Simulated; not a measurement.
# Sn2GeSe3: from a guess to a relaxed structure, part 2 of 3

Where does this trial cell of Sn2GeSe3 go when cell and atoms are let free?

DFT PBE, scalar-relativistic, plane waves, PAW.

### Step 3. Final relaxation

Contents of input.yaml:

```yaml
crystal:
  lattice:
    - [4.31752265, 0.0, 0.0]
    - [-2.15876132, 3.73908429, 0.0]
    - [0.0, 0.0, 10.6137362]
  atoms:
    - { symbol: Sn, position: [0.33333333, 0.66666667, 0.67382771] }
    - { symbol: Sn, position: [0.66666667, 0.33333333, 0.32617229] }
    - { symbol: Ge, position: [0.0, 0.0, 0.0] }
    - { symbol: Se, position: [0.0, 0.0, 0.5] }
    - { symbol: Se, position: [0.33333333, 0.66666667, 0.15133436] }
    - { symbol: Se, position: [0.66666667, 0.33333333, 0.84866564] }
basis:
  ecutwfc: 420
kpoints:
  mp_grid: { grid: [12, 12, 4] }
hamiltonian:
  xc: pbe
scf:
  occupations: { method: gaussian, width: 0.1 }
output:
  forces: true
  stress: true
  eigenvalues: true
relax:
  adjacent_minimum: "off"
  f_tol: 0.01
  max_steps: 80
  cell: { stress_tol: 0.05 }
```

Command:

```
$ dft run input.yaml --threads 1 --pin off --max-ram 2560MiB --backend cpu --events-out ev --progress --plain --runs-dir out
```

The program printed:

```text
Warning: RAYON_NUM_THREADS=1 ignored (pool sized by the plan → 1); use --threads N
Engine: dft, x86_64-unknown-linux-gnu
Pseudopotentials: kind: paw
Pseudopotential: Sn, paw, valence charge 14, recommended cutoff 420 eV (normal), Sn.paw
Pseudopotential: Ge, paw, valence charge 14, recommended cutoff 420 eV (normal), Ge.paw
Pseudopotential: Se, paw, valence charge 16, recommended cutoff 420 eV (normal), Se.paw
Functional definition: PBE
  parameter kappa = 0.804
  parameter beta = 0.06672455060314922
  exchange = pbe_x(kappa = kappa, mu = beta*pi^2/3)
  correlation = pbe_c(beta = beta)
Crystal: 6 atoms, lattice volume = 171.344 Å³
Basis set: ecut = 420 eV, 3365 PW (Γ), exchange–correlation on 60×60×144 points (8 copies of the dense FFT grid, shifted against one another)
Bands: 54, of which v1, the nominal top of the filled ones, is band 45 counted from 1 (44 counted from 0)
Symmetry: 12 space group operations
Space group: P-3m1 (ITA 164), of the structure as read, at distance tolerance 5.6e-5 Å
k-points: 69 of 576
Non-local potential: Sn, projectors of the file, l = 0: 2, l = 1: 2, l = 2: 2, l = 3: 2
Non-local potential: Ge, projectors of the file, l = 0: 2, l = 1: 2, l = 2: 3, l = 3: 1
Non-local potential: Se, projectors of the file, l = 0: 2, l = 1: 2, l = 2: 3, l = 3: 1
PAW form: soft (Blöchl's): semilocal exchange-correlation on the pseudo side does not see the compensation charge
PAW one-centre angular grid: Sn, 590 points (default); XC on 64 Gauss nodes
PAW one-centre angular grid: Ge, 590 points (default); XC on 64 Gauss nodes
PAW one-centre angular grid: Se, 590 points (default); XC on 64 Gauss nodes
Initial density: superposition of atomic densities (neutral atoms: chi_scale 0, normalization atom), corrected by the library's trained network
Initial wavefunctions: pseudopotential atomic-orbital guess
Functional: x = pbe(κ = 0.804, μ = 0.2195149727645171), c = pbe(β = 0.06672455060314922)
SCF iter   1: F=—  HF=-32752.556500 eV  |F-HF|=—  |Δ(HF+E_count)|=         —  Δρ=1.13e-3  dr2=3.95e-3  ethr=1.77e-3  ⟨swp⟩=7.0  Hψ=13850  notcnv=0
preconditioner: auto → Kerker (q_TF=auto, 2.451 Å⁻¹)  [metal: Δε(μ)=0.020 eV  Ē_g=8.246 eV  σ=0.100 eV  W_gap=0.11  n_scr=50 (ndim 8)  ℏωp=15.5 eV  f_vac=0.025  D(μ)=0.15/eV (n_scr^D=0)]
SCF iter   2: F=—  HF=-32752.554310 eV  |F-HF|=—  |Δ(HF+E_count)|=   2.19e-3  Δρ=6.84e-4  dr2=1.27e-3  ethr=4.39e-6  ⟨swp⟩=2.0  Hψ=6712  notcnv=0
SCF iter   3: F=—  HF=-32752.554327 eV  |F-HF|=—  |Δ(HF+E_count)|=   1.70e-5  Δρ=2.46e-4  dr2=1.46e-4  ethr=1.41e-6  ⟨swp⟩=2.4  Hψ=6218  notcnv=0
SCF iter   4: F=—  HF=-32752.554332 eV  |F-HF|=—  |Δ(HF+E_count)|=   4.84e-6  Δρ=1.25e-4  dr2=2.16e-5  ethr=1.62e-7  ⟨swp⟩=2.0  Hψ=5849  notcnv=0
SCF iter   5: F=—  HF=-32752.554305 eV  |F-HF|=—  |Δ(HF+E_count)|=   2.62e-5  Δρ=4.61e-5  dr2=5.46e-6  ethr=2.40e-8  ⟨swp⟩=2.0  Hψ=5583  notcnv=0
SCF iter   6: F=—  HF=-32752.554309 eV  |F-HF|=—  |Δ(HF+E_count)|=   3.25e-6  Δρ=2.04e-5  dr2=9.32e-7  ethr=6.06e-9  ⟨swp⟩=2.0  Hψ=6618  notcnv=0
SCF iter   7: F=—  HF=-32752.554310 eV  |F-HF|=—  |Δ(HF+E_count)|=   1.34e-6  Δρ=6.43e-6  dr2=1.05e-7  ethr=1.04e-9  ⟨swp⟩=2.0  Hψ=5238  notcnv=0
SCF iter   8: F=-32752.554310 eV  HF=-32752.554310 eV  |F-HF|=4.27e-8  |Δ(HF+E_count)|=   1.09e-7  Δρ=2.63e-6  dr2=3.13e-8  ethr=1.11e-10  ⟨swp⟩=8.5  Hψ=15747  notcnv=0
SCF 1 converged in 8 iterations: F = -32752.554310 eV  dr2 = 3.13e-8
relax step   1: F+E_penalty+E_count = -32752.55431014 eV  Δ(F+E_penalty+E_count) = +0.000e0 eV  max|allowed force component| = 4.486e-2 eV/Å  Δτ_max = 0.0000 Å  P = -3.849 GPa  Ω = 171.344 Å³  (8 SCF iters, dr2 threshold 1.00e-7 eV, accepted)
Crystal: 6 atoms, lattice volume = 151.741 Å³
Basis set: ecut = 420 eV, 2921 PW (Γ), exchange–correlation on 60×60×144 points (8 copies of the dense FFT grid, shifted against one another)
Initial density: handed on by an earlier stage of this run
Initial wavefunctions: those handed on with the density
iter 1 solved again at ethr=9.14e-5 eV; its pass at ethr=3.10e-3 eV (dr2=8.23e-2 eV) is discarded
SCF iter   1: F=—  HF=-32752.750584 eV  |F-HF|=—  |Δ(HF+E_count)|=         —  Δρ=4.80e-3  dr2=7.90e-2  ethr=9.14e-5  ⟨swp⟩=1.0  Hψ=16762  notcnv=0
preconditioner: auto → Resta (q_TF=auto, 2.501 Å⁻¹)  ε∞=4.5  [insulator: Δε(μ)=0.387 eV  Ē_g=8.822 eV  σ=0.100 eV  W_gap=0.99  n_scr=38 (ndim 8)  ℏωp=16.5 eV  f_vac=0.005  D(μ)=0.01/eV (n_scr^D=0)  ε∞_Penn≈4.5]
SCF iter   2: F=—  HF=-32752.731150 eV  |F-HF|=—  |Δ(HF+E_count)|=   1.94e-2  Δρ=2.00e-3  dr2=1.25e-2  ethr=8.78e-5  ⟨swp⟩=2.0  Hψ=4504  notcnv=0
SCF iter   3: F=—  HF=-32752.727864 eV  |F-HF|=—  |Δ(HF+E_count)|=   3.29e-3  Δρ=8.32e-4  dr2=1.77e-3  ethr=1.39e-5  ⟨swp⟩=3.0  Hψ=6840  notcnv=0
SCF iter   4: F=—  HF=-32752.727724 eV  |F-HF|=—  |Δ(HF+E_count)|=   1.39e-4  Δρ=3.47e-4  dr2=3.62e-4  ethr=1.97e-6  ⟨swp⟩=2.2  Hψ=5782  notcnv=0
SCF iter   5: F=—  HF=-32752.727772 eV  |F-HF|=—  |Δ(HF+E_count)|=   4.79e-5  Δρ=1.12e-4  dr2=4.81e-5  ethr=4.03e-7  ⟨swp⟩=3.0  Hψ=6863  notcnv=0
SCF iter   6: F=—  HF=-32752.727779 eV  |F-HF|=—  |Δ(HF+E_count)|=   6.89e-6  Δρ=5.50e-5  dr2=8.05e-6  ethr=5.34e-8  ⟨swp⟩=2.0  Hψ=6141  notcnv=0
SCF iter   7: F=-32752.727784 eV  HF=-32752.727784 eV  |F-HF|=4.40e-7  |Δ(HF+E_count)|=   4.60e-6  Δρ=1.90e-5  dr2=5.58e-7  ethr=6.67e-10  ⟨swp⟩=4.4  Hψ=17555  notcnv=0
SCF 2 converged in 7 iterations: F = -32752.727784 eV  dr2 = 5.58e-7
relax step   2: F+E_penalty+E_count = -32752.72778424 eV  Δ(F+E_penalty+E_count) = -1.735e-1 eV  max|allowed force component| = 7.145e-2 eV/Å  Δτ_max = 0.0137 Å  P = +1.662 GPa  Ω = 151.741 Å³  energy of the carried Pulay correction = +2.304e-3 eV  (7 SCF iters, dr2 threshold 6.00e-7 eV, accepted)
Crystal: 6 atoms, lattice volume = 157.116 Å³
Basis set: ecut = 420 eV, 2981 PW (Γ), exchange–correlation on 60×60×144 points (8 copies of the dense FFT grid, shifted against one another)
iter 1 solved again at ethr=9.21e-6 eV; its pass at ethr=3.10e-3 eV (dr2=8.29e-3 eV) is discarded
SCF iter   1: F=—  HF=-32752.752884 eV  |F-HF|=—  |Δ(HF+E_count)|=         —  Δρ=1.60e-3  dr2=7.83e-3  ethr=9.21e-6  ⟨swp⟩=1.8  Hψ=16695  notcnv=0
preconditioner: auto → Resta (q_TF=auto, 2.486 Å⁻¹)  ε∞=4.5  [insulator: Δε(μ)=0.330 eV  Ē_g=8.692 eV  σ=0.100 eV  W_gap=0.98  n_scr=38 (ndim 8)  ℏωp=16.2 eV  f_vac=0.018  D(μ)=0.01/eV (n_scr^D=0)  ε∞_Penn≈4.5]
SCF iter   2: F=—  HF=-32752.750973 eV  |F-HF|=—  |Δ(HF+E_count)|=   1.91e-3  Δρ=6.66e-4  dr2=1.24e-3  ethr=8.70e-6  ⟨swp⟩=2.0  Hψ=4248  notcnv=0
SCF iter   3: F=—  HF=-32752.750691 eV  |F-HF|=—  |Δ(HF+E_count)|=   2.82e-4  Δρ=2.60e-4  dr2=1.65e-4  ethr=1.38e-6  ⟨swp⟩=2.1  Hψ=6834  notcnv=0
SCF iter   4: F=—  HF=-32752.750672 eV  |F-HF|=—  |Δ(HF+E_count)|=   1.96e-5  Δρ=1.10e-4  dr2=3.40e-5  ethr=1.83e-7  ⟨swp⟩=2.0  Hψ=6831  notcnv=0
SCF iter   5: F=—  HF=-32752.750680 eV  |F-HF|=—  |Δ(HF+E_count)|=   8.38e-6  Δρ=3.15e-5  dr2=1.92e-6  ethr=3.77e-8  ⟨swp⟩=2.0  Hψ=5796  notcnv=0
SCF iter   6: F=—  HF=-32752.750682 eV  |F-HF|=—  |Δ(HF+E_count)|=   1.83e-6  Δρ=1.48e-5  dr2=9.16e-7  ethr=6.67e-10  ⟨swp⟩=6.9  Hψ=16301  notcnv=0
SCF iter   7: F=-32752.750682 eV  HF=-32752.750682 eV  |F-HF|=8.83e-9  |Δ(HF+E_count)|=   1.13e-7  Δρ=4.79e-6  dr2=7.98e-8  ethr=6.67e-10  ⟨swp⟩=4.9  Hψ=14118  notcnv=0
SCF 3 converged in 7 iterations: F = -32752.750682 eV  dr2 = 7.98e-8
relax step   3: F+E_penalty+E_count = -32752.75068198 eV  Δ(F+E_penalty+E_count) = -2.290e-2 eV  max|allowed force component| = 1.808e-2 eV/Å  Δτ_max = 0.0175 Å  P = -0.245 GPa  Ω = 157.116 Å³  energy of the carried Pulay correction = +1.645e-3 eV  (7 SCF iters, dr2 threshold 6.00e-7 eV, accepted)
Crystal: 6 atoms, lattice volume = 156.441 Å³
iter 1 solved again at ethr=3.18e-7 eV; its pass at ethr=3.10e-3 eV (dr2=2.86e-4 eV) is discarded
SCF iter   1: F=—  HF=-32752.751554 eV  |F-HF|=—  |Δ(HF+E_count)|=         —  Δρ=3.35e-4  dr2=2.05e-4  ethr=3.18e-7  ⟨swp⟩=2.7  Hψ=16015  notcnv=0
preconditioner: auto → Resta (q_TF=auto, 2.488 Å⁻¹)  ε∞=4.5  [insulator: Δε(μ)=0.352 eV  Ē_g=8.700 eV  σ=0.100 eV  W_gap=0.99  n_scr=38 (ndim 8)  ℏωp=16.3 eV  f_vac=0.015  D(μ)=0.01/eV (n_scr^D=0)  ε∞_Penn≈4.5]
SCF iter   2: F=—  HF=-32752.751498 eV  |F-HF|=—  |Δ(HF+E_count)|=   5.59e-5  Δρ=1.51e-4  dr2=3.83e-5  ethr=2.28e-7  ⟨swp⟩=2.3  Hψ=4566  notcnv=0
SCF iter   3: F=—  HF=-32752.751470 eV  |F-HF|=—  |Δ(HF+E_count)|=   2.82e-5  Δρ=3.89e-5  dr2=3.78e-6  ethr=4.25e-8  ⟨swp⟩=2.0  Hψ=6555  notcnv=0
SCF iter   4: F=—  HF=-32752.751470 eV  |F-HF|=—  |Δ(HF+E_count)|=   3.83e-7  Δρ=1.80e-5  dr2=8.33e-7  ethr=4.20e-9  ⟨swp⟩=2.0  Hψ=6831  notcnv=0
SCF iter   5: F=-32752.751470 eV  HF=-32752.751470 eV  |F-HF|=3.36e-8  |Δ(HF+E_count)|=   5.94e-8  Δρ=5.33e-6  dr2=1.26e-7  ethr=1.77e-10  ⟨swp⟩=3.0  Hψ=16352  notcnv=0
SCF 4 converged in 5 iterations: F = -32752.751470 eV  dr2 = 1.26e-7
relax step   4: F+E_penalty+E_count = -32752.75146996 eV  Δ(F+E_penalty+E_count) = -7.880e-4 eV  max|allowed force component| = 7.229e-3 eV/Å  Δτ_max = 0.0062 Å  P = -0.020 GPa  Ω = 156.441 Å³  energy of the carried Pulay correction = +1.726e-3 eV  (5 SCF iters, dr2 threshold 1.59e-7 eV, accepted)
Initial wavefunctions: pseudopotential atomic-orbital guess (no wavefunctions were taken with the density)
iter 1 solved again at ethr=1.06e-7 eV; its pass at ethr=3.10e-3 eV (dr2=9.56e-5 eV) is discarded
SCF iter   1: F=—  HF=-32752.749735 eV  |F-HF|=—  |Δ(HF+E_count)|=         —  Δρ=6.07e-5  dr2=9.91e-7  ethr=1.06e-7  ⟨swp⟩=3.0  Hψ=24412  notcnv=0
preconditioner: auto → Resta (q_TF=auto, 2.488 Å⁻¹)  ε∞=4.5  [insulator: Δε(μ)=0.351 eV  Ē_g=8.702 eV  σ=0.100 eV  W_gap=0.99  n_scr=38 (ndim 8)  ℏωp=16.3 eV  f_vac=0.015  D(μ)=0.01/eV (n_scr^D=0)  ε∞_Penn≈4.5]
SCF iter   2: F=—  HF=-32752.749715 eV  |F-HF|=—  |Δ(HF+E_count)|=   1.99e-5  Δρ=3.60e-5  dr2=5.55e-7  ethr=1.10e-9  ⟨swp⟩=2.0  Hψ=6831  notcnv=0
SCF iter   3: F=—  HF=-32752.749716 eV  |F-HF|=—  |Δ(HF+E_count)|=   7.80e-7  Δρ=1.28e-5  dr2=1.03e-7  ethr=6.17e-10  ⟨swp⟩=2.0  Hψ=5795  notcnv=0
SCF iter   4: F=—  HF=-32752.749716 eV  |F-HF|=—  |Δ(HF+E_count)|=   8.57e-8  Δρ=2.48e-6  dr2=1.89e-8  ethr=1.14e-10  ⟨swp⟩=2.0  Hψ=5796  notcnv=0
SCF iter   5: F=—  HF=-32752.749716 eV  |F-HF|=—  |Δ(HF+E_count)|=   1.23e-9  Δρ=7.50e-7  dr2=1.43e-9  ethr=2.10e-11  ⟨swp⟩=2.0  Hψ=6127  notcnv=0
SCF iter   6: F=—  HF=-32752.749716 eV  |F-HF|=—  |Δ(HF+E_count)|=  7.49e-10  Δρ=3.59e-7  dr2=2.55e-10  ethr=1.59e-12  ⟨swp⟩=2.0  Hψ=6137  notcnv=0
SCF iter   7: F=-32752.749716 eV  HF=-32752.749716 eV  |F-HF|=3.64e-12  |Δ(HF+E_count)|=  3.89e-10  Δρ=1.18e-7  dr2=4.13e-11  ethr=1.00e-12  ⟨swp⟩=5.0  Hψ=13957  notcnv=0
SCF 5 converged in 7 iterations: F = -32752.749716 eV  dr2 = 4.13e-11
relax step   5: F+E_penalty+E_count = -32752.74971626 eV  Δ(F+E_penalty+E_count) = +1.754e-3 eV  max|allowed force component| = 7.166e-3 eV/Å  Δτ_max = 0.0000 Å  P = -0.020 GPa  Ω = 156.441 Å³  stress off target by 2.70e-2 GPa  SCF on the basis re-selected at this cell (its energy is not comparable with the rows above)  (7 SCF iters)
basis re-selected at this cell: Δ(F+E_penalty+E_count) = +1.754e-3 eV, ΔP = -0.000 GPa vs the last step (what re-selecting the basis moved, of the pressure what is left beyond the Pulay correction that the steps carried, after the strain that the cell walked since its last selection, with what the two solves' SCF thresholds leave and, on support functions, any second-order correction that the steps lacked; it is no measure of the basis error at this ecutwfc). This SCF's stress stands 2.70e-2 GPa from its target on what of the cell is left free (relax.cell.stress_tol is 5.00e-2 GPa) and its largest allowed force component is 7.17e-3 eV/Å (relax.f_tol is 1.00e-2 eV/Å): within both
SCF converged after 7 iterations
Free energy (F): -32752.749716 eV
Harris-Foulkes:  -32752.749716 eV  (|F-HF|=3.64e-12)
Internal energy: -32752.749682 eV  (E = F + TS)
E sigma→0 (E₀):  -32752.749699 eV
Entropy (-TS):   -0.000035 eV (-0.006 meV/atom)
Fermi energy:    9.130701 eV
--- Per-component energies (eV) ---
  E_band       = -1480.542279
  E_kinetic    = 832.071193
  E_local      = -11403.380540  (includes V_loc(G=0)·N_el)
  E_nonlocal   = -1439.662979
  E_hartree    = 5712.562618
  E_xc         = -1154.020217
  E_vxc        = -550.908589  (∫ρ·V_xc dr)
  E_paw        = -16013.049090  (= ΣΔE_a)
  E_vpaw       = -343.784792  (= ΣTr[D̂ρ^β])
  E_aug_tail   = -0.001456  (compensation charges beyond the density's cutoff)
  E_ewald      = -9287.269210
  E_smearing   = -0.000035  (= −TS)
  E_closure    = 0.000000  (closes the sum)
  Σ components = -32752.749716   (vs F -32752.749716, Δ=0.00e0)
--- Forces (eV/Å), atoms counted from 1 ---
  atom   1  Sn     0.00000000     0.00000000     0.00716592
  atom   2  Sn    -0.00000000    -0.00000000    -0.00716592
  atom   3  Ge     0.00000000    -0.00000000     0.00000000
  atom   4  Se     0.00000000    -0.00000000     0.00000000
  atom   5  Se     0.00000000     0.00000000    -0.00361551
  atom   6  Se     0.00000000    -0.00000000     0.00361551
  max |Σ_I F_I| component: 1.45e-18 eV/Å
--- Stress (GPa, compression-positive) ---
       -0.016896      -0.000000       0.000000
       -0.000000      -0.016896       0.000000
        0.000000       0.000000      -0.027009
  P = ⅓ Tr σ = -0.0203 GPa (-0.203 kbar)
--- Band table (eV; the first three rows and the last of 69) ---
  k-point 0: bands = ["-38.7779", "-38.7779", "-38.7778", "-38.7778", "-38.7736", "-38.7736", "-38.7734", "-38.7734", "-38.7711", "-38.7711", "-38.7540", "-38.7515", "-38.7515", "-38.7403", "-38.7403", "-16.0691", "-16.0691", "-16.0689", "-16.0662", "-16.0662", "-12.7203", "-12.7203", "-12.7176", "-12.7176", "-12.7121", "-12.7103", "-12.7076", "-12.7076", "-12.7034", "-12.7034", "-5.0855", "-4.4091", "-4.2584", "1.0784", "1.4029", "3.6247", "6.7613", "6.7721", "6.7721", "6.9164", "6.9164", "7.0000", "7.0000", "8.0949", "8.5550", "10.2935", "10.3235", "10.3762", "10.3762", "10.9330", "10.9330", "13.1419", "13.1764", "13.1764"]
  k-point 1: bands = ["-38.7779", "-38.7779", "-38.7778", "-38.7778", "-38.7736", "-38.7736", "-38.7734", "-38.7734", "-38.7711", "-38.7711", "-38.7540", "-38.7515", "-38.7515", "-38.7403", "-38.7403", "-16.0691", "-16.0691", "-16.0689", "-16.0662", "-16.0662", "-12.7203", "-12.7203", "-12.7176", "-12.7176", "-12.7121", "-12.7103", "-12.7076", "-12.7076", "-12.7034", "-12.7034", "-5.0415", "-4.6014", "-4.0955", "0.7138", "1.9493", "3.3640", "6.7755", "6.7755", "6.8832", "6.8832", "6.9119", "7.0357", "7.0357", "7.9373", "8.7314", "9.7016", "10.1602", "10.1602", "11.0401", "11.3529", "11.3529", "12.7314", "12.8237", "12.8237"]
  k-point 2: bands = ["-38.7779", "-38.7779", "-38.7778", "-38.7778", "-38.7736", "-38.7736", "-38.7734", "-38.7734", "-38.7711", "-38.7711", "-38.7540", "-38.7515", "-38.7515", "-38.7403", "-38.7403", "-16.0691", "-16.0691", "-16.0689", "-16.0662", "-16.0662", "-12.7203", "-12.7203", "-12.7176", "-12.7176", "-12.7120", "-12.7103", "-12.7076", "-12.7076", "-12.7034", "-12.7034", "-4.9689", "-4.7488", "-4.0058", "0.5318", "2.5345", "2.8868", "6.7802", "6.7802", "6.8595", "6.8595", "7.0609", "7.0609", "7.0903", "7.7757", "8.9671", "9.3438", "10.0309", "10.0309", "11.7380", "11.9809", "11.9809", "12.0475", "12.1967", "12.1967"]
  k-point 68: bands = ["-38.7778", "-38.7778", "-38.7778", "-38.7778", "-38.7736", "-38.7735", "-38.7735", "-38.7734", "-38.7710", "-38.7710", "-38.7539", "-38.7515", "-38.7515", "-38.7402", "-38.7402", "-16.0706", "-16.0706", "-16.0671", "-16.0651", "-16.0651", "-12.7265", "-12.7197", "-12.7197", "-12.7127", "-12.7081", "-12.7081", "-12.7081", "-12.7053", "-12.6997", "-12.6997", "-3.7905", "-3.7905", "-3.7733", "0.5181", "1.6327", "1.6327", "4.6037", "4.6037", "4.6389", "4.9312", "4.9949", "4.9949", "7.9582", "8.1322", "8.1322", "10.0179", "10.1168", "10.1168", "12.8265", "13.1446", "13.1446", "13.2026", "13.7515", "13.7515"]
--- Relaxed structure (4 steps of the walk, 4 accepted, 1 SCFs on fresh bases) ---
  F+E_penalty+E_count = -32752.74971626 eV   max|allowed force component| = 7.166e-3 eV/Å   (the final SCF, on the basis selected at the relaxed cell)
  cell:  # Å, volume = 156.4406 Å³
    - [4.187773248099184, -2.799999249897722e-9, 3.992281157553155e-33]
    - [-2.093886621624722, 3.626718019542766, -1.9961405764649043e-33]
    - [9.814197287020698e-33, 0.0, 10.300360883806208]
  atoms:
    - { symbol: Sn, position: [0.3333333333333334, 0.6666666666666666, 0.6745331168422151] }
    - { symbol: Sn, position: [0.6666666666666669, 0.3333333333333332, 0.32546688315778466] }
    - { symbol: Ge, position: [2.4273733704444046e-35, 1.0802385718731564e-34, 2.724022661590815e-20] }
    - { symbol: Se, position: [-6.693293215268047e-35, 1.337778892895402e-34, 0.5] }
    - { symbol: Se, position: [0.3333333333333334, 0.6666666666666666, 0.15155586686528655] }
    - { symbol: Se, position: [0.6666666666666669, 0.3333333333333332, 0.8484441331347132] }
```

Wall time 6.7 min (1 thread of Intel Xeon at 2.50GHz (Skylake/Cascade Lake), shared host); peak memory 0.76 GiB.

The steps of the relaxation:

| step | E - E(step 1) (eV/cell) | largest force component (eV/Å) | pressure (GPa) | volume (Å³) |
| --- | --- | --- | --- | --- |
| 1 | 0.0000 | 0.0449 | -3.85 | 171.34 |
| 2 | -0.1735 | 0.0715 | 1.66 | 151.74 |
| 3 | -0.1964 | 0.0181 | -0.24 | 157.12 |
| 4 | -0.1972 | 0.0072 | -0.02 | 156.44 |
| 5 | -0.1954 | 0.0072 | -0.02 | 156.44 |

Step 1 is the start. Step 5 repeats the geometry before it on a plane-wave basis chosen anew for that cell, so its energy need not be comparable with the rows above.

|  | before | after | change |
| --- | --- | --- | --- |
| a (Å) | 4.318 | 4.188 | -3.0 % |
| b (Å) | 4.318 | 4.188 | -3.0 % |
| c (Å) | 10.614 | 10.300 | -3.0 % |
| volume (Å³/atom) | 28.56 | 26.07 | -8.7 % |
| shortest distance (Å) | 2.965 | 2.878 | -2.9 % |
| space group (0.01 Å) | P-3m1 | P-3m1 | same |

Forces and stress were held to the start's 12 operations: a distortion of lower symmetry was not tested.

[end of part 2 of 3]
